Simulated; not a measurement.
# LiH: energies, forces and stress near the listed structure, part 2 of 2

How do energy, forces, pressure and gap of LiH change under random distortions, further strains and shifts, swapped elements, other functionals? Each case is one self-consistent run.

DFT PBEsol, scalar-relativistic, plane waves, PAW.

## (7) A change within the space group

Against the listed cell: strain xx, yy, zz, yz, xz, xy = -2.9, -2.9, -2.9, +0.0, +0.0, +0.0 %.

The input, input.yaml:

```yaml
crystal:
  lattice:
    - [0.0, 1.97359815, 1.97359815]
    - [1.97359815, 0.0, 1.97359815]
    - [1.97359815, 1.97359815, 0.0]
  atoms:
    - { symbol: Li, position: [0.0, 0.0, 0.0] }
    - { symbol: H, position: [0.5, 0.5, 0.5] }
basis:
  ecutwfc: 420
kpoints:
  mp_grid: { grid: [10, 10, 10] }
hamiltonian:
  xc: pbesol
scf:
  occupations: { method: gaussian, width: 0.02 }
output:
  forces: true
  stress: true
  eigenvalues: true
```

Command:

```console
dft run input.yaml --threads 1 --pin off --max-ram 1331MiB --backend cpu --events-out ev --progress --plain --runs-dir out
```

Output (excerpt; [...] marks lines left out):

```text
Warning: RAYON_NUM_THREADS=1 ignored (pool sized by the plan → 1); use --threads N
[...]
Pseudopotentials: kind: paw
Pseudopotential: Li, paw, valence charge 3, recommended cutoff 420 eV (normal), Li.paw
Pseudopotential: H, paw, valence charge 1, recommended cutoff 420 eV (normal), H.paw
Functional definition: PBEsol
[...]
Crystal: 2 atoms, lattice volume = 15.375 Å³
Basis set: ecut = 420 eV, 307 PW (Γ), exchange–correlation on 40×40×40 points (8 copies of the dense FFT grid, shifted against one another)
Bands: 6, of which v1, the nominal top of the filled ones, is band 2 counted from 1 (1 counted from 0)
Symmetry: 48 space group operations
Space group: Fm-3m (ITA 225), of the structure as read, at distance tolerance 2.5e-5 Å
k-points: 47 of 1000
[...]
SCF iter   1: F=—  HF=-219.504887 eV  |F-HF|=—  |Δ(HF+E_count)|=         —  Δρ=7.75e-3  dr2=6.10e-3  ethr=1.77e-3  ⟨swp⟩=5.1  Hψ=2281  notcnv=0
[...]
SCF iter   6: F=-219.502043 eV  HF=-219.502043 eV  |F-HF|=2.42e-10  |Δ(HF+E_count)|=   1.16e-8  Δρ=2.08e-6  dr2=4.91e-10  ethr=8.29e-10  ⟨swp⟩=2.0  Hψ=789  notcnv=0
[...]
SCF converged after 6 iterations
Free energy (F): -219.502043 eV
[...]
E sigma→0 (E₀):  -219.502043 eV
Fermi energy:    2.405447 eV
[...]
--- Forces (eV/Å), atoms counted from 1 ---
  atom   1  Li    -0.00000000     0.00000000     0.00000000
  atom   2  H      0.00000000     0.00000000    -0.00000000
[...]
--- Stress (GPa, compression-positive) ---
        0.955630       0.000000       0.000000
        0.000000       0.955630      -0.000000
        0.000000       0.000000       0.955630
  P = ⅓ Tr σ = 0.9556 GPa (9.556 kbar)
--- Band table (eV; the first three rows and the last of 47) ---
  k-point 0: bands = ["-42.6307", "-4.6719", "17.7580", "19.2857", "19.2857", "19.2857"]
[...]
```

Run time: 1.5 s. Hardware: 1 thread of an x86-64 CPU, shared host; peak memory 0.27 GiB.

## (8) A random distortion, cell strained

Against the listed cell: strain xx, yy, zz, yz, xz, xy = -6.8, -1.5, -3.1, +0.0, -0.4, -0.3 %; atoms moved by 0.15 Å root mean square, at most 0.15 Å.

The input, input.yaml:

```yaml
crystal:
  lattice:
    - [-0.013597425, 2.00278485, 1.969716075]
    - [1.8868917, -0.005711325, 1.961829975]
    - [1.888985175, 1.996992225, -0.0078048]
  atoms:
    - { symbol: Li, position: [-0.0354440344, -0.0199360394, 0.061298893] }
    - { symbol: H, position: [0.5354440344, 0.5199360394, 0.438701107] }
basis:
  ecutwfc: 420
kpoints:
  mp_grid: { grid: [10, 10, 10] }
hamiltonian:
  xc: pbesol
scf:
  occupations: { method: gaussian, width: 0.02 }
output:
  forces: true
  stress: true
  eigenvalues: true
```

Command:

```console
dft run input.yaml --threads 1 --pin off --max-ram 1331MiB --backend cpu --events-out ev --progress --plain --runs-dir out
```

Output (excerpt; [...] marks lines left out):

```text
Warning: RAYON_NUM_THREADS=1 ignored (pool sized by the plan → 1); use --threads N
[...]
Pseudopotentials: kind: paw
Pseudopotential: Li, paw, valence charge 3, recommended cutoff 420 eV (normal), Li.paw
Pseudopotential: H, paw, valence charge 1, recommended cutoff 420 eV (normal), H.paw
Functional definition: PBEsol
[...]
Crystal: 2 atoms, lattice volume = 14.948 Å³
Basis set: ecut = 420 eV, 301 PW (Γ), exchange–correlation on 40×40×40 points (8 copies of the dense FFT grid, shifted against one another)
Bands: 6, of which v1, the nominal top of the filled ones, is band 2 counted from 1 (1 counted from 0)
Symmetry: 1 space group operations
Space group: P1 (ITA 1), of the structure as read, at distance tolerance 2.5e-5 Å
k-points: 504 of 1000 (time reversal used)
[...]
SCF iter   1: F=—  HF=-219.428584 eV  |F-HF|=—  |Δ(HF+E_count)|=         —  Δρ=8.33e-3  dr2=6.93e-3  ethr=1.77e-3  ⟨swp⟩=5.3  Hψ=24508  notcnv=0
[...]
SCF iter   6: F=-219.425563 eV  HF=-219.425563 eV  |F-HF|=1.17e-12  |Δ(HF+E_count)|=  2.89e-10  Δρ=1.50e-7  dr2=1.84e-12  ethr=9.17e-12  ⟨swp⟩=1.1  Hψ=8264  notcnv=0
[...]
SCF converged after 6 iterations
Free energy (F): -219.425563 eV
[...]
E sigma→0 (E₀):  -219.425563 eV
Fermi energy:    2.463770 eV
[...]
--- Forces (eV/Å), atoms counted from 1 ---
  atom   1  Li    -0.34232097    -0.06035742     0.32822829
  atom   2  H      0.34232080     0.06035736    -0.32822810
[...]
--- Stress (GPa, compression-positive) ---
        6.559035      -0.052020       1.388509
       -0.052019      -0.260708       0.380705
        1.388510       0.380705       5.072563
  P = ⅓ Tr σ = 3.7903 GPa (37.903 kbar)
--- Band table (eV; the first three rows and the last of 504) ---
  k-point 0: bands = ["-42.4311", "-4.5881", "16.8534", "19.6204", "19.9669", "21.5006"]
[...]
```

Run time: 11 s. Hardware: 1 thread of an x86-64 CPU, shared host; peak memory 0.38 GiB.

Sizes of the forces (eV/Å): Li1 0.48, H2 0.48.

## (9) Substitution of an element, cell strained: Li → Rb, first probe

What differs from the listed cell: Rb takes all sites of Li, and lengths are scaled by 1.347 as a first guess of the size; strain xx, yy, zz, yz, xz, xy = -4.0, -4.0, -4.0, +0.0, +0.0, +0.0 %.

The input, input.yaml:

```yaml
crystal:
  lattice:
    - [0.0, 2.6287072608, 2.6287072608]
    - [2.6287072608, 0.0, 2.6287072608]
    - [2.6287072608, 2.6287072608, 0.0]
  atoms:
    - { symbol: Rb, position: [0.0, 0.0, 0.0] }
    - { symbol: H, position: [0.5, 0.5, 0.5] }
basis:
  ecutwfc: 420
kpoints:
  mp_grid: { grid: [6, 6, 6] }
hamiltonian:
  xc: pbesol
scf:
  occupations: { method: gaussian, width: 0.1 }
output:
  forces: true
  stress: true
  eigenvalues: true
```

Command:

```console
dft run input.yaml --threads 1 --pin off --max-ram 1331MiB --backend cpu --events-out ev --progress --plain --runs-dir out
```

Output (excerpt; [...] marks lines left out):

```text
Warning: RAYON_NUM_THREADS=1 ignored (pool sized by the plan → 1); use --threads N
[...]
Pseudopotentials: kind: paw
Pseudopotential: Rb, paw, valence charge 9, recommended cutoff 420 eV (normal), Rb.paw
Pseudopotential: H, paw, valence charge 1, recommended cutoff 420 eV (normal), H.paw
Functional definition: PBEsol
[...]
Crystal: 2 atoms, lattice volume = 36.329 Å³
Basis set: ecut = 420 eV, 725 PW (Γ), exchange–correlation on 50×50×50 points (8 copies of the dense FFT grid, shifted against one another)
Bands: 9, of which v1, the nominal top of the filled ones, is band 5 counted from 1 (4 counted from 0)
Symmetry: 48 space group operations
Space group: Fm-3m (ITA 225), of the structure as read, at distance tolerance 3.3e-5 Å
k-points: 16 of 216
[...]
SCF iter   1: F=—  HF=-3232.650389 eV  |F-HF|=—  |Δ(HF+E_count)|=         —  Δρ=5.51e-3  dr2=9.53e-3  ethr=1.77e-3  ⟨swp⟩=6.3  Hψ=1153  notcnv=0
[...]
SCF iter   6: F=-3232.647722 eV  HF=-3232.647722 eV  |F-HF|=5.05e-10  |Δ(HF+E_count)|=   1.12e-8  Δρ=1.69e-6  dr2=8.89e-10  ethr=2.41e-10  ⟨swp⟩=2.8  Hψ=566  notcnv=0
[...]
SCF converged after 6 iterations
Free energy (F): -3232.647722 eV
[...]
E sigma→0 (E₀):  -3232.647722 eV
Fermi energy:    6.912935 eV
[...]
--- Forces (eV/Å), atoms counted from 1 ---
  atom   1  Rb    -0.00000000     0.00000000    -0.00000000
  atom   2  H      0.00000000    -0.00000000    -0.00000000
[...]
--- Stress (GPa, compression-positive) ---
        8.841752       0.000000      -0.000000
       -0.000000       8.841752      -0.000000
        0.000000      -0.000000       8.841752
  P = ⅓ Tr σ = 8.8418 GPa (88.418 kbar)
--- Band table (eV; the first three rows and the last of 16) ---
  k-point 0: bands = ["-20.6972", "-4.1296", "-4.1296", "-4.1296", "2.7865", "12.4988", "12.4988", "12.4988", "14.4356"]
[...]
```

Run time: 1.7 s. Hardware: 1 thread of an x86-64 CPU, shared host; peak memory 0.28 GiB.

## (10) Substitution of an element, cell strained: Li → Rb

input.yaml, as its differences from that of step 9:

```diff
@@ -11,3 +11,3 @@
 kpoints:
-  mp_grid: { grid: [6, 6, 6] }
+  mp_grid: { grid: [10, 10, 10] }
 hamiltonian:
@@ -15,3 +15,3 @@
 scf:
-  occupations: { method: gaussian, width: 0.1 }
+  occupations: { method: gaussian, width: 0.02 }
 output:
```

Command:

```console
dft run input.yaml --threads 1 --pin off --max-ram 1331MiB --backend cpu --events-out ev --progress --plain --runs-dir out
```

Output (excerpt; [...] marks lines left out):

```text
Warning: RAYON_NUM_THREADS=1 ignored (pool sized by the plan → 1); use --threads N
[...]
Pseudopotentials: kind: paw
Pseudopotential: Rb, paw, valence charge 9, recommended cutoff 420 eV (normal), Rb.paw
Pseudopotential: H, paw, valence charge 1, recommended cutoff 420 eV (normal), H.paw
Functional definition: PBEsol
[...]
Crystal: 2 atoms, lattice volume = 36.329 Å³
Basis set: ecut = 420 eV, 725 PW (Γ), exchange–correlation on 50×50×50 points (8 copies of the dense FFT grid, shifted against one another)
Bands: 9, of which v1, the nominal top of the filled ones, is band 5 counted from 1 (4 counted from 0)
Symmetry: 48 space group operations
Space group: Fm-3m (ITA 225), of the structure as read, at distance tolerance 3.3e-5 Å
k-points: 47 of 1000
[...]
SCF iter   1: F=—  HF=-3232.650530 eV  |F-HF|=—  |Δ(HF+E_count)|=         —  Δρ=5.52e-3  dr2=9.57e-3  ethr=1.77e-3  ⟨swp⟩=6.6  Hψ=3522  notcnv=0
[...]
SCF iter   6: F=-3232.647982 eV  HF=-3232.647982 eV  |F-HF|=3.87e-10  |Δ(HF+E_count)|=   1.52e-8  Δρ=1.44e-6  dr2=6.91e-10  ethr=1.61e-10  ⟨swp⟩=2.8  Hψ=1621  notcnv=0
[...]
SCF converged after 6 iterations
Free energy (F): -3232.647982 eV
[...]
E sigma→0 (E₀):  -3232.647982 eV
Fermi energy:    6.912405 eV
[...]
--- Forces (eV/Å), atoms counted from 1 ---
  atom   1  Rb    -0.00000000     0.00000000    -0.00000000
  atom   2  H      0.00000000    -0.00000000    -0.00000000
[...]
--- Stress (GPa, compression-positive) ---
        8.834798       0.000000      -0.000000
       -0.000000       8.834798       0.000000
        0.000000      -0.000000       8.834798
  P = ⅓ Tr σ = 8.8348 GPa (88.348 kbar)
--- Band table (eV; the first three rows and the last of 47) ---
  k-point 0: bands = ["-20.6971", "-4.1296", "-4.1296", "-4.1296", "2.7859", "12.4988", "12.4988", "12.4988", "14.4348"]
[...]
```

Wall time 2.3 s (1 thread of an x86-64 CPU, shared host); peak memory 0.3 GiB.

## (11) All points side by side

What follows sums up all 2 parts.

```
step                                                case  energy (meV/atom)  pressure (GPa)  largest force (eV/Å)  gap on the mesh (eV)
   3  substitution of an element, cell strained: Li → Na                n/a             6.6                  0.00                  3.95
   4                      a distortion of lower symmetry               +0.0            -1.2                  0.47                  3.21
   5                     a change within the space group              -86.0             2.1                  0.00                  2.68
   6        another functional, on a distorted cell: PBE                n/a             2.5                  0.00                  2.93
   7                     a change within the space group              -87.9             1.0                  0.00                  2.71
   8                  a random distortion, cell strained              -49.7             3.8                  0.48                  2.47
  10  substitution of an element, cell strained: Li → Rb                n/a             8.8                  0.00                  2.11
```

Energies are counted from step 4, with the smearing taken to zero. Other atoms or functionals have another zero of energy (n/a). 

**Reading.** Among the distorted cells of the listed formula and level the largest force, 0.48 eV/Å, comes in step 8, shared by 2 atoms. Among the distorted cells of the listed formula and level the gap runs from 2.47 eV to 3.21 eV.

The gaps are Kohn-Sham values of a semilocal functional, not quasiparticle or optical gaps. Such gaps usually fall short of the measured ones.
